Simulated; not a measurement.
# EuNbTe4: from a guess to a relaxed structure, part 2 of 2

Where does this trial cell of EuNbTe4 go when cell and atoms are let free?

DFT PBE, scalar-relativistic, plane waves, PAW. Earlier steps stand in the parts before.

## Step 3: Relaxation on the finer mesh

File input.yaml:

```yaml
crystal:
  lattice:
    - [0.0, 4.44330196, 4.44330196]
    - [4.44330196, 0.0, 4.44330196]
    - [4.44330196, 4.44330196, 0.0]
  atoms:
    - { symbol: Eu, position: [0.0, 0.0, 0.0], spin: 7.75 }
    - { symbol: Nb, position: [0.75, 0.75, 0.75], spin: 3.33 }
    - { symbol: Te, position: [0.3745681, 0.3745681, 0.87629569], spin: -0.13 }
    - { symbol: Te, position: [0.87629569, 0.3745681, 0.3745681], spin: -0.13 }
    - { symbol: Te, position: [0.3745681, 0.3745681, 0.3745681], spin: -0.13 }
    - { symbol: Te, position: [0.3745681, 0.87629569, 0.3745681], spin: -0.13 }
basis:
  ecutwfc: 420
kpoints:
  mp_grid: { grid: [8, 8, 8] }
hamiltonian:
  xc: pbe
scf:
  occupations: { method: gaussian, width: 0.1 }
output:
  forces: true
  stress: true
  eigenvalues: true
  populations: true
  write_density: true
  write_potential: true
  elf: true
  volumetric_format: npy
magnetization:
  spin_polarized: true
relax:
  adjacent_minimum: "off"
  f_tol: 0.01
  max_steps: 80
  cell: { stress_tol: 0.05 }
```

Run with:

```
$ dft run input.yaml --threads 1 --pin off --max-ram 2560MiB --backend cpu --events-out ev --progress --plain --runs-dir out
```

Log:

```text
Warning: where an SCF of this run starts from atoms to list the orders of its open shells, Eu (site 0, from 0) starts with 6.32 μB on its 4f shell and 0.68 μB on its 5d shell, in the place of the 7.75 μB that the deck gives it: its open shells can hold no more by Hund's first rule. To start from spheres of the given moment, type scf.initial_density.shell_occupations: []
Warning: RAYON_NUM_THREADS=1 ignored (pool sized by the plan → 1); use --threads N
Eu: projections on atomic orbitals take those of the free atom [Kr 4d10] 4f7 5s2 5p6 5d0 6s2, of charge +0.00 (hamiltonian.pseudopotentials.projection_atoms); the dataset's partial waves leave at most 1.0e-3 of an orbital's norm unspanned inside its sphere
Engine: dft, x86_64-unknown-linux-gnu
Pseudopotentials: kind: paw
Pseudopotential: Eu, paw, valence charge 17, recommended cutoff 420 eV (normal), Eu.paw
Pseudopotential: Nb, paw, valence charge 13, recommended cutoff 420 eV (normal), Nb.paw
Pseudopotential: Te, paw, valence charge 16, recommended cutoff 420 eV (normal), Te.paw
Functional definition: PBE
  parameter kappa = 0.804
  parameter beta = 0.06672455060314922
  exchange = pbe_x(kappa = kappa, mu = beta*pi^2/3)
  correlation = pbe_c(beta = beta)
Crystal: 6 atoms, lattice volume = 175.448 Å³
Basis set: ecut = 420 eV, 3479 PW (Γ), exchange–correlation on 90×90×90 points (8 copies of the dense FFT grid, shifted against one another)
Bands: 64, of which v1, the nominal top of the filled ones, is band 47 counted from 1 (46 counted from 0)
Symmetry: 24 space group operations
Space group: F-43m (ITA 216), of the structure as read, at distance tolerance 5.6e-5 Å
Magnetic group: BNS 216.74 (UNI 1576), of the structure as read, at distance tolerance 5.6e-5 Å
k-points: 29 of 512 (time reversal used)
Non-local potential: Eu, projectors of the file, l = 0: 3, l = 1: 2, l = 2: 2, l = 3: 3
Non-local potential: Nb, projectors of the file, l = 0: 3, l = 1: 2, l = 2: 2, l = 3: 1
Non-local potential: Te, projectors of the file, l = 0: 2, l = 1: 2, l = 2: 2, l = 3: 2
PAW form: soft (Blöchl's): semilocal exchange-correlation on the pseudo side does not see the compensation charge
PAW one-centre angular grid: Eu, 590 points (default); XC on 64 Gauss nodes
PAW one-centre angular grid: Nb, 590 points (default); XC on 64 Gauss nodes
PAW one-centre angular grid: Te, 590 points (default); XC on 64 Gauss nodes
Initial density: superposition of atomic densities (chi_scale 0.1, normalization cell, long waves kept (reshape's long-wave potential 0.00 eV rms))
Starting moments: Σ|m| = 11.6 μB on 6 of 6 sites
Initial wavefunctions: pseudopotential atomic-orbital guess
Functional: x = pbe(κ = 0.804, μ = 0.2195149727645171), c = pbe(β = 0.06672455060314922)
iter 1 solved again at ethr=2.21e-3 eV; its pass at ethr=3.10e-3 eV (dr2=2.08e0 eV) is discarded
SCF iter   1: F=—  HF=-41234.889558 eV  |F-HF|=—  |Δ(HF+E_count)|=         —  Δρ=2.35e-2 (↑2.35e-2 ↓1.33e-2)  dr2=2.06e0  dr2_m=3.99e-1  M=10.461 μB ∫|m|=10.851 μB  β_m=0.30  ethr=2.21e-3  ⟨swp⟩=1.0  Hψ=18944  notcnv=0
Mixer restart at iter 1: flushing history
preconditioner: auto → Kerker (q_TF=auto, 2.459 Å⁻¹)  [metal: Δε(μ)=0.015 eV  Ē_g=6.807 eV  σ=0.100 eV  W_gap=0.08  n_scr=58 (ndim 8)  ℏωp=17.3 eV  f_vac=0.000  D(μ)=8.40/eV (n_scr^D=64)]
spin=Collinear: Kerker preconditioning applied to the charge; magnetization (m = ρ↑ − ρ↓) channel mixes plain (no charge-response kernel on spin).
SCF iter   2: F=—  HF=-41235.161169 eV  |F-HF|=—  |Δ(HF+E_count)|=   2.72e-1  Δρ=1.62e-2 (↑1.62e-2 ↓9.59e-3)  dr2=1.19e0  dr2_m=1.90e-1  M=10.587 μB ∫|m|=10.980 μB  β_m=0.56  ethr=2.19e-3  ⟨swp⟩=2.4  Hψ=5161  notcnv=0
SCF iter   3: F=—  HF=-41235.559157 eV  |F-HF|=—  |Δ(HF+E_count)|=   3.98e-1  Δρ=1.03e-2 (↑1.03e-2 ↓2.13e-3)  dr2=2.80e-1  dr2_m=4.57e-2  M=10.912 μB ∫|m|=11.349 μB  β_m=0.60  ethr=1.27e-3  ⟨swp⟩=2.9  Hψ=6294  notcnv=0  defer=140
SCF iter   4: F=—  HF=-41235.801130 eV  |F-HF|=—  |Δ(HF+E_count)|=         —  Δρ=4.87e-3 (↑4.87e-3 ↓1.69e-3)  dr2=1.46e-1  dr2_m=5.70e-3  M=10.999 μB ∫|m|=11.463 μB  β_m=0.60  ethr=2.98e-4  ⟨swp⟩=2.9  Hψ=7592  notcnv=0  defer=214
Mixer restart at iter 4: flushing history
SCF iter   5: F=—  HF=-41235.859702 eV  |F-HF|=—  |Δ(HF+E_count)|=   5.86e-2  Δρ=2.88e-3 (↑2.88e-3 ↓1.42e-3)  dr2=6.78e-2  dr2_m=1.62e-3  M=11.031 μB ∫|m|=11.502 μB  β_m=0.80  ethr=1.56e-4  ⟨swp⟩=2.1  Hψ=4812  notcnv=0  defer=260
SCF iter   6: F=—  HF=-41235.876565 eV  |F-HF|=—  |Δ(HF+E_count)|=   1.69e-2  Δρ=1.79e-3 (↑1.79e-3 ↓6.47e-4)  dr2=9.76e-3  dr2_m=1.60e-3  M=11.109 μB ∫|m|=11.595 μB  β_m=0.90  ethr=7.21e-5  ⟨swp⟩=2.5  Hψ=7249  notcnv=0  defer=280
SCF iter   7: F=—  HF=-41235.883973 eV  |F-HF|=—  |Δ(HF+E_count)|=   7.41e-3  Δρ=4.40e-4 (↑4.40e-4 ↓2.93e-4)  dr2=1.57e-3  dr2_m=3.89e-5  M=11.116 μB ∫|m|=11.603 μB  β_m=0.95  ethr=1.04e-5  ⟨swp⟩=2.0  Hψ=6890  notcnv=0  defer=281
SCF iter   8: F=—  HF=-41235.884064 eV  |F-HF|=—  |Δ(HF+E_count)|=   9.11e-5  Δρ=2.20e-4 (↑2.20e-4 ↓1.23e-4)  dr2=3.69e-4  dr2_m=1.55e-5  M=11.115 μB ∫|m|=11.603 μB  β_m=0.96  ethr=1.67e-6  ⟨swp⟩=2.0  Hψ=6387  notcnv=0  defer=282
SCF iter   9: F=—  HF=-41235.884112 eV  |F-HF|=—  |Δ(HF+E_count)|=   4.76e-5  Δρ=9.07e-5 (↑9.07e-5 ↓5.66e-5)  dr2=9.91e-5  dr2_m=1.72e-6  M=11.117 μB ∫|m|=11.605 μB  β_m=0.98  ethr=3.92e-7  ⟨swp⟩=2.8  Hψ=6444  notcnv=0  defer=288
SCF iter  10: F=—  HF=-41235.883193 eV  |F-HF|=—  |Δ(HF+E_count)|=   9.18e-4  Δρ=7.42e-5 (↑7.42e-5 ↓1.90e-5)  dr2=1.49e-5  dr2_m=2.12e-6  M=11.119 μB ∫|m|=11.607 μB  β_m=0.78  ethr=1.05e-7  ⟨swp⟩=1.8  Hψ=4152  notcnv=0  defer=285
SCF iter  11: F=—  HF=-41235.883191 eV  |F-HF|=—  |Δ(HF+E_count)|=   2.32e-6  Δρ=1.50e-5 (↑1.50e-5 ↓1.39e-5)  dr2=1.46e-6  dr2_m=1.96e-7  M=11.119 μB ∫|m|=11.608 μB  β_m=0.79  ethr=1.58e-8  ⟨swp⟩=2.0  Hψ=6084  notcnv=0  defer=288
SCF iter  12: F=—  HF=-41242.943403 eV  |F-HF|=—  |Δ(HF+E_count)|=         —  Δρ=6.86e-2 (↑6.69e-2 ↓6.86e-2)  dr2=2.75e-2  dr2_m=7.38e0  M=4.276 μB ∫|m|=9.892 μB  β_m=1.00  ethr=1.56e-9  ⟨swp⟩=2.0  Hψ=4877  notcnv=0  defer=288
Mixer restart at iter 12: flushing history
SCF iter  13: F=—  HF=-41235.516836 eV  |F-HF|=—  |Δ(HF+E_count)|=    7.43e0  Δρ=7.29e-3 (↑3.64e-3 ↓7.29e-3)  dr2=5.54e-2  dr2_m=4.52e-2  M=3.963 μB ∫|m|=9.944 μB  β_m=0.79  ethr=5.32e-5  ⟨swp⟩=4.0  Hψ=9363  notcnv=0  defer=316
SCF iter  14: F=—  HF=-41235.605341 eV  |F-HF|=—  |Δ(HF+E_count)|=   8.85e-2  Δρ=2.73e-3 (↑2.62e-3 ↓2.73e-3)  dr2=1.65e-3  dr2_m=1.11e-2  M=3.568 μB ∫|m|=10.262 μB  β_m=0.81  ethr=5.32e-5  ⟨swp⟩=2.1  Hψ=6889  notcnv=0  defer=494
SCF iter  15: F=—  HF=-41235.656934 eV  |F-HF|=—  |Δ(HF+E_count)|=         —  Δρ=2.48e-3 (↑2.25e-3 ↓2.48e-3)  dr2=4.01e-3  dr2_m=8.25e-3  M=3.299 μB ∫|m|=10.502 μB  ethr=1.76e-6  ⟨swp⟩=3.0  Hψ=7135  notcnv=0  defer=487
Mixer restart at iter 15: flushing history
SCF iter  16: F=—  HF=-41235.883193 eV  |F-HF|=—  |Δ(HF+E_count)|=         —  Δρ=6.32e-5 (↑6.32e-5 ↓7.20e-6)  dr2=8.51e-6  dr2_m=1.59e-6  M=11.120 μB ∫|m|=11.609 μB  β_m=0.81  ethr=1.56e-9  ⟨swp⟩=3.6  Hψ=9702  notcnv=0  defer=244
SCF iter  17: F=—  HF=-41235.883193 eV  |F-HF|=—  |Δ(HF+E_count)|=   3.27e-7  Δρ=5.65e-5 (↑5.65e-5 ↓6.98e-6)  dr2=4.32e-6  dr2_m=1.40e-6  M=11.120 μB ∫|m|=11.609 μB  β_m=0.61  ethr=1.56e-9  ⟨swp⟩=2.5  Hψ=7149  notcnv=0  defer=247
SCF iter  18: F=—  HF=-41235.883192 eV  |F-HF|=—  |Δ(HF+E_count)|=   1.27e-6  Δρ=1.50e-5 (↑1.50e-5 ↓4.09e-6)  dr2=3.98e-7  dr2_m=1.19e-7  M=11.120 μB ∫|m|=11.609 μB  β_m=0.70  ethr=1.56e-9  ⟨swp⟩=2.0  Hψ=6074  notcnv=0  defer=245
SCF iter  19: F=—  HF=-41235.883192 eV  |F-HF|=—  |Δ(HF+E_count)|=   2.50e-7  Δρ=9.05e-6 (↑9.05e-6 ↓2.19e-6)  dr2=2.26e-7  dr2_m=3.70e-8  M=11.120 μB ∫|m|=11.609 μB  β_m=0.85  ethr=4.24e-10  ⟨swp⟩=2.0  Hψ=4168  notcnv=0  defer=245
SCF iter  20: F=—  HF=-41235.883192 eV  |F-HF|=—  |Δ(HF+E_count)|=   1.32e-7  Δρ=4.36e-6 (↑4.36e-6 ↓1.02e-6)  dr2=5.82e-8  dr2_m=7.47e-9  M=11.120 μB ∫|m|=11.609 μB  β_m=0.92  ethr=2.41e-10  ⟨swp⟩=2.0  Hψ=5010  notcnv=0  defer=244
SCF iter  21: F=—  HF=-41235.883192 eV  |F-HF|=—  |Δ(HF+E_count)|=   2.98e-8  Δρ=2.66e-6 (↑2.66e-6 ↓5.78e-7)  dr2=2.29e-8  dr2_m=2.87e-9  M=11.120 μB ∫|m|=11.609 μB  β_m=0.96  ethr=6.19e-11  ⟨swp⟩=2.0  Hψ=4923  notcnv=0  defer=244
SCF iter  22: F=-41235.883192 eV  HF=-41235.883192 eV  |F-HF|=4.24e-8  |Δ(HF+E_count)|=   1.52e-8  Δρ=3.62e-6 (↑3.62e-6 ↓2.32e-7)  dr2=4.20e-8  dr2_m=5.05e-9  M=11.120 μB ∫|m|=11.609 μB  ethr=2.43e-11  ⟨swp⟩=13.6  Hψ=29495  notcnv=0
SCF 1 converged in 22 iterations: F = -41235.883192 eV  dr2 = 4.20e-8
relax step   1: F+E_penalty+E_count = -41235.88319205 eV  Δ(F+E_penalty+E_count) = +0.000e0 eV  max|allowed force component| = 1.625e-1 eV/Å  Δτ_max = 0.0000 Å  P = +2.251 GPa  Ω = 175.448 Å³  (22 SCF iters, dr2 threshold 1.00e-7 eV, accepted)
[... 20 lines left out ...]
relax step   2: F+E_penalty+E_count = -41235.93179475 eV  Δ(F+E_penalty+E_count) = -4.860e-2 eV  max|allowed force component| = 1.909e-1 eV/Å  Δτ_max = 0.0355 Å  P = -0.287 GPa  Ω = 185.716 Å³  energy of the carried Pulay correction = -2.536e-3 eV  (11 SCF iters, dr2 threshold 6.00e-7 eV, accepted)
[... 16 lines left out ...]
relax step   3: F+E_penalty+E_count = -41235.94735505 eV  Δ(F+E_penalty+E_count) = -1.556e-2 eV  max|allowed force component| = 1.377e-2 eV/Å  Δτ_max = 0.0190 Å  P = -0.061 GPa  Ω = 184.440 Å³  energy of the carried Pulay correction = -2.234e-3 eV  (10 SCF iters, dr2 threshold 6.00e-7 eV, accepted)
[... 14 lines left out ...]
relax step   4: F+E_penalty+E_count = -41235.94754831 eV  Δ(F+E_penalty+E_count) = -1.933e-4 eV  max|allowed force component| = 7.274e-4 eV/Å  Δτ_max = 0.0015 Å  P = +0.002 GPa  Ω = 184.151 Å³  energy of the carried Pulay correction = -2.165e-3 eV  (9 SCF iters, dr2 threshold 1.18e-8 eV, accepted)
[... 24 lines left out ...]
relax step   5: F+E_penalty+E_count = -41235.94971181 eV  Δ(F+E_penalty+E_count) = -2.164e-3 eV  max|allowed force component| = 7.401e-4 eV/Å  Δτ_max = 0.0000 Å  P = +0.001 GPa  Ω = 184.151 Å³  stress off target by 5.00e-4 GPa  SCF on the basis re-selected at this cell (its energy is not comparable with the rows above)  (17 SCF iters)
basis re-selected at this cell: Δ(F+E_penalty+E_count) = -2.164e-3 eV, ΔP = -0.002 GPa vs the last step (what re-selecting the basis moved, of the pressure what is left beyond the Pulay correction that the steps carried, after the strain that the cell walked since its last selection, with what the two solves' SCF thresholds leave and, on support functions, any second-order correction that the steps lacked; it is no measure of the basis error at this ecutwfc). This SCF's stress stands 5.00e-4 GPa from its target on what of the cell is left free (relax.cell.stress_tol is 5.00e-2 GPa) and its largest allowed force component is 7.40e-4 eV/Å (relax.f_tol is 1.00e-2 eV/Å): within both
SCF converged after 17 iterations
Magnetization: 11.1390 μB (52.5695 up, 41.4305 down)
Absolute magnetization: 11.6908 μB (∫|ρ↑−ρ↓|, with the PAW one-centre terms)
Spin contamination: 0.3244 ħ² per cell (⟨S²⟩ above its minimum at these occupations)
Per-site moments (μB) at R_I (Å): [(7.1017001932812205, 1.545063751737764), (3.237135144332597, 1.5438493545408427), (-0.0480968165476652, 1.3114176749040563), (-0.048096816547665025, 1.311417674904056), (-0.048096816547665844, 1.3114176749040563), (-0.04809681654766493, 1.311417674904056)]
Free energy (F): -41235.949712 eV
Harris-Foulkes:  -41235.949712 eV  (|F-HF|=7.28e-12)
Internal energy: -41235.921224 eV  (E = F + TS)
E sigma→0 (E₀):  -41235.935468 eV
Entropy (-TS):   -0.028487 eV (-4.748 meV/atom)
Fermi energy:    11.157784 eV
--- Per-component energies (eV) ---
  E_band       = -1110.415459
  E_kinetic    = 1462.783070
  E_local      = -7585.655252  (includes V_loc(G=0)·N_el)
  E_nonlocal   = -640.656679
  E_hartree    = 4165.635297
  E_xc         = -847.240374
  E_vxc        = -828.703266  (∫ρ·V_xc dr)
  E_paw        = -28111.668513  (= ΣΔE_a)
  E_vpaw       = -1849.453320  (= ΣTr[D̂ρ^β])
  E_aug_tail   = -0.000655  (compensation charges beyond the density's cutoff)
  E_ewald      = -9679.118119
  E_smearing   = -0.028487  (= −TS)
  E_closure    = 0.000000  (closes the sum)
  Σ components = -41235.949712   (vs F -41235.949712, Δ=0.00e0)
--- Forces (eV/Å), atoms counted from 1 ---
  atom   1  Eu     0.00000000    -0.00000000    -0.00000000
  atom   2  Nb     0.00000000    -0.00000000    -0.00000000
  atom   3  Te    -0.00074008    -0.00074008     0.00074008
  atom   4  Te     0.00074008    -0.00074008    -0.00074008
  atom   5  Te     0.00074008     0.00074008     0.00074008
  atom   6  Te    -0.00074008     0.00074008    -0.00074008
  max |Σ_I F_I| component: 1.05e-16 eV/Å
--- Stress (GPa, compression-positive) ---
        0.000500       0.000000       0.000000
        0.000000       0.000500      -0.000000
        0.000000      -0.000000       0.000500
  P = ⅓ Tr σ = 0.0005 GPa (0.005 kbar)
--- Band table (eV; the first three rows and the last of 58) ---
  k-point 0 ↑: bands = ["-44.6863", "-30.6709", "-26.4940", "-26.4605", "-26.4605", "-26.4605", "-26.4473", "-26.4473", "-26.4189", "-26.4189", "-26.4189", "-26.3878", "-26.3878", "-26.3878", "-26.3401", "-26.3401", "-26.3401", "-26.3327", "-26.3327", "-26.3220", "-26.3220", "-26.3220", "-20.8744", "-20.8744", "-20.8744", "-9.4482", "-9.4482", "-9.4482", "-2.8193", "0.5141", "0.5141", "0.5141", "3.8157", "5.8951", "5.8951", "5.8951", "6.8304", "6.8304", "9.0608", "10.3940", "10.3940", "10.3940", "10.5501", "10.5501", "10.5501", "10.6176", "10.6176", "10.6176", "10.6246", "11.3008", "11.3008", "12.1800", "12.1800", "12.1800", "12.3875", "12.3875", "12.3875", "13.3030", "13.3030", "13.3030", "14.4977", "14.4977", "14.4977", "14.5025"]
[... 3 lines left out ...]
--- Relaxed structure (4 steps of the walk, 4 accepted, 1 SCFs on fresh bases) ---
  F+E_penalty+E_count = -41235.94971181 eV   max|allowed force component| = 7.401e-4 eV/Å   (the final SCF, on the basis selected at the relaxed cell)
  cell:  # Å, volume = 184.1505 Å³
    - [-2.4457785757898835e-33, 4.515588076130565, 4.515588076130565]
    - [4.515588076130565, -3.0062694994083993e-33, 4.515588076130565]
    - [4.515588076130565, 4.515588076130565, -1.0445512667435961e-32]
  atoms:
    - { symbol: Eu, position: [2.5891992911714576e-17, 2.538364246730511e-17, 2.536737525308401e-17] }
    - { symbol: Nb, position: [0.7500000000000001, 0.7500000000000001, 0.7500000000000001] }
    - { symbol: Te, position: [0.37554057992158546, 0.37554057992158546, 0.873378260235244] }
    - { symbol: Te, position: [0.873378260235244, 0.37554057992158546, 0.3755405799215855] }
    - { symbol: Te, position: [0.37554057992158546, 0.37554057992158546, 0.37554057992158546] }
    - { symbol: Te, position: [0.37554057992158546, 0.873378260235244, 0.3755405799215855] }
--- Löwdin populations: 6 sites ---
  site symbol       q [e]    m [muB]
     0     Eu     16.9666     7.4774
     1     Nb     12.7981     3.8190
     2     Te     15.9579    -0.0736
     3     Te     15.9579    -0.0736
     4     Te     15.9579    -0.0736
     5     Te     15.9579    -0.0736
  spilling = 0.004294 (of n_electrons = 94.000000)
```

It took 4.8 min on 1 thread of Intel Xeon 6975P-C (Granite Rapids), shared host; peak memory 1 GiB.

Step by step:

| step | E - E(step 1) (eV/cell) | largest force component (eV/Å) | pressure (GPa) | volume (Å³) |
| --- | --- | --- | --- | --- |
| 1 | 0.0000 | 0.1625 | 2.25 | 175.45 |
| 2 | -0.0486 | 0.1909 | -0.29 | 185.72 |
| 3 | -0.0642 | 0.0138 | -0.06 | 184.44 |
| 4 | -0.0644 | 0.0007 | 0.00 | 184.15 |
| 5 | -0.0665 | 0.0007 | 0.00 | 184.15 |

Step 1 is the start. Step 5 repeats the geometry before it on a plane-wave basis chosen anew for that cell, so its energy need not be comparable with the rows above.

Lengths and angles in the start's conventional setting:

|  | before | after | change |
| --- | --- | --- | --- |
| a (Å) | 8.887 | 9.031 | +1.6 % |
| b (Å) | 8.887 | 9.031 | +1.6 % |
| c (Å) | 8.887 | 9.031 | +1.6 % |
| volume (Å³/atom) | 29.24 | 30.69 | +5.0 % |
| shortest distance (Å) | 3.131 | 3.179 | +1.5 % |
| space group (0.01 Å) | F-43m | F-43m | same |

The run keeps the 24 symmetry operations of the start, so it could not have lowered the symmetry.

Per atom:

```tsv
atom	moment in the atom's sphere (μB)	Löwdin electrons
Eu1	7.10	16.97
Nb2	3.24	12.80
Te3	-0.05	15.96
Te4	-0.05	15.96
Te5	-0.05	15.96
Te6	-0.05	15.96
```

The Löwdin counts miss 0.40 of the 94 electrons, which the atomic orbitals do not span, so they are no charges.

Axes a, b and c in the maps are those of this run's conventional cell (a, b, c = 9.031, 9.031, 9.031 Å).

Density in a lattice plane of the grid's cell (edges 9.03 and 9.03 Å, at 0.124 of the third edge), which holds Te.

Ten even steps from ' ' (0.06 e/Å³) to '@' (13.44 e/Å³):
```
                ......                          
              ..++@@++                          
              ..++@@++                          
                ......                          
                                                
    ......                                      
    ++@@++..                                    
    ++@@++..                                    
    ......                                      
                                                
                                        ......  
                                      ..++@@++  
                                      ..++@@++  
                                        ......  
                                                
                            ......              
                            ++@@++..            
                            ++@@++..            
                            ......              
                                                
```
Columns run along the first of these edges and rows up along the second, over one cell in 24 and 20 even steps from the bottom left corner. Atoms in the plane (fractional): Te at (0.12, 0.62), Te at (0.62, 0.12), Te at (0.38, 0.88), Te at (0.88, 0.38).

ELF in the same plane.

Values, 12 rows by 12 columns:
```
0.15 0.06 0.17 0.61 0.18 0.17 0.52 0.15 0.17 0.22 0.29 0.10
0.10 0.17 0.19 0.52 0.19 0.18 0.60 0.17 0.13 0.21 0.36 0.29
0.47 0.61 0.52 0.33 0.52 0.61 0.47 0.22 0.21 0.29 0.21 0.22
0.60 0.18 0.19 0.52 0.19 0.17 0.10 0.29 0.36 0.21 0.13 0.17
0.52 0.16 0.18 0.61 0.17 0.06 0.15 0.10 0.29 0.22 0.17 0.15
0.33 0.52 0.60 0.47 0.10 0.15 0.42 0.15 0.10 0.47 0.60 0.52
0.52 0.15 0.17 0.22 0.29 0.10 0.15 0.06 0.17 0.61 0.18 0.17
0.60 0.17 0.13 0.21 0.36 0.29 0.10 0.17 0.19 0.52 0.19 0.18
0.47 0.22 0.21 0.29 0.21 0.22 0.47 0.61 0.52 0.33 0.52 0.61
0.10 0.29 0.36 0.21 0.13 0.17 0.60 0.18 0.19 0.52 0.19 0.17
0.15 0.10 0.29 0.22 0.17 0.15 0.52 0.16 0.18 0.61 0.17 0.06
0.42 0.15 0.10 0.47 0.60 0.52 0.33 0.52 0.60 0.47 0.10 0.15
```
Columns run along the first of these edges and rows up along the second, over one cell in 12 and 12 even steps from the bottom left corner. Atoms in the plane (fractional): Te at (0.12, 0.62), Te at (0.62, 0.12), Te at (0.38, 0.88), Te at (0.88, 0.38).

Both are smooth fields of the valence electrons: close to the nuclei they are not physical.

Spin density (up less down) in a lattice plane of the grid's cell (edges 9.03 and 9.03 Å, at 0.124 of the third edge), which holds Te.

Values in e/Å³, 12 rows by 12 columns:
```
 0.03  0.01  0.01 -0.01  0.00  0.00  0.00  0.00  0.01  0.03  0.04  0.04
 0.01  0.01  0.00  0.00  0.00  0.00 -0.01  0.01  0.05  0.09  0.08  0.04
 0.00 -0.01  0.00  0.00  0.00 -0.01  0.00  0.03  0.09  0.16  0.09  0.03
-0.01  0.00  0.00  0.00  0.00  0.01  0.01  0.04  0.08  0.09  0.05  0.01
 0.00  0.00  0.00 -0.01  0.01  0.01  0.03  0.04  0.04  0.03  0.01  0.00
 0.00  0.00 -0.01  0.00  0.01  0.03  0.07  0.03  0.01  0.00 -0.01  0.00
 0.00  0.00  0.01  0.03  0.04  0.04  0.03  0.01  0.01 -0.01  0.00  0.00
-0.01  0.01  0.05  0.09  0.08  0.04  0.01  0.01  0.00  0.00  0.00  0.00
 0.00  0.03  0.09  0.16  0.09  0.03  0.00 -0.01  0.00  0.00  0.00 -0.01
 0.01  0.04  0.08  0.09  0.05  0.01 -0.01  0.00  0.00  0.00  0.00  0.01
 0.03  0.04  0.04  0.03  0.01  0.00  0.00  0.00  0.00 -0.01  0.01  0.01
 0.07  0.03  0.01  0.00 -0.01  0.00  0.00  0.00 -0.01  0.00  0.01  0.03
```
Columns run along the first of these edges and rows up along the second, over one cell in 12 and 12 even steps from the bottom left corner. Atoms in the plane (fractional): Te at (0.12, 0.62), Te at (0.62, 0.12), Te at (0.38, 0.88), Te at (0.88, 0.38).

Outside the cores ELF peaks at 0.67 beside Te, off the lines to its neighbours, 1.3 Å from Te.

## Step 4: Outcome

The summary covers parts 1 to 2. Changes of volume or cell count from the first structure of part 1.

| quantity | value |
| --- | --- |
| symmetry at the end (tolerance 0.05 Å) | space group F-43m (No. 216) |
| conventional cell | a = 9.031 Å, b = 9.031 Å, c = 9.031 Å, α = 90.00°, β = 90.00°, γ = 90.00° |
| volume | 30.69 Å³/atom |
| energy over the elements | +0.44 eV/atom |
| gap on the mesh | none (metal) |
| total moment | 11.14 μB/cell |

In words: The space group F-43m (No. 216) is kept, and the volume per atom grows by 5.0 % from the first guess. With a positive formation energy it can't be a ground state. No finished test with a distortion of lower symmetry is shown, so the end may be a saddle point. Spin-orbit coupling is left out for Eu, Te. The open f shell has no Hubbard U here, which places its levels poorly. 
